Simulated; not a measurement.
# CuSn3: equation of state with PBEsol

Crystal: CuSn3.

```xyz
4
Lattice="-2.2399 2.2399 4.8707 2.2399 -2.2399 4.8707 2.2399 2.2399 -4.8707" Properties=species:S:1:pos:R:3 pbc="T T T"
Sn    0.0000    0.0000    4.8707
Sn    2.2399    0.0000    2.4354
Sn    0.0000    2.2399    2.4354
Cu    0.0000    0.0000    0.0000
```

The cell comes from a database or a generator and needn't be the stable form of this composition.

```json
{
 "Program": "unnamed code",
 "Task": "equation of state",
 "Functional": "PBEsol",
 "Potentials or basis": "all-electron LAPW, scalar-relativistic",
 "Basis error allowed": "0.001 eV/atom",
 "k mesh": "8 × 8 × 8",
 "Occupations": "fermi-dirac, width 0.05 eV",
 "Spin": "no spin polarisation"
}
```

- Equilibrium volume: 22.61 Å³/atom (rough: see the caveat)
- Bulk modulus at fixed shape and positions: 63 GPa (rough)

Energy against volume, from the lowest point:
```tsv
volume (Å³/atom)	energy (meV/atom)
22.971	0.00
23.460	4.77
23.948	12.90
24.437	24.02
24.926	37.79
25.415	53.89
25.903	72.06
```

All runs of the series together: 120 s on 2 threads of Intel(R) Xeon(R) 6975P-C (Granite Rapids), on a shared host.

Caveat: the minimum lies near or beyond the end of the volumes run; the cell was scaled at fixed shape and fractional positions, which overstates the stiffness of a crystal with free parameters, most of all of layers and chains.
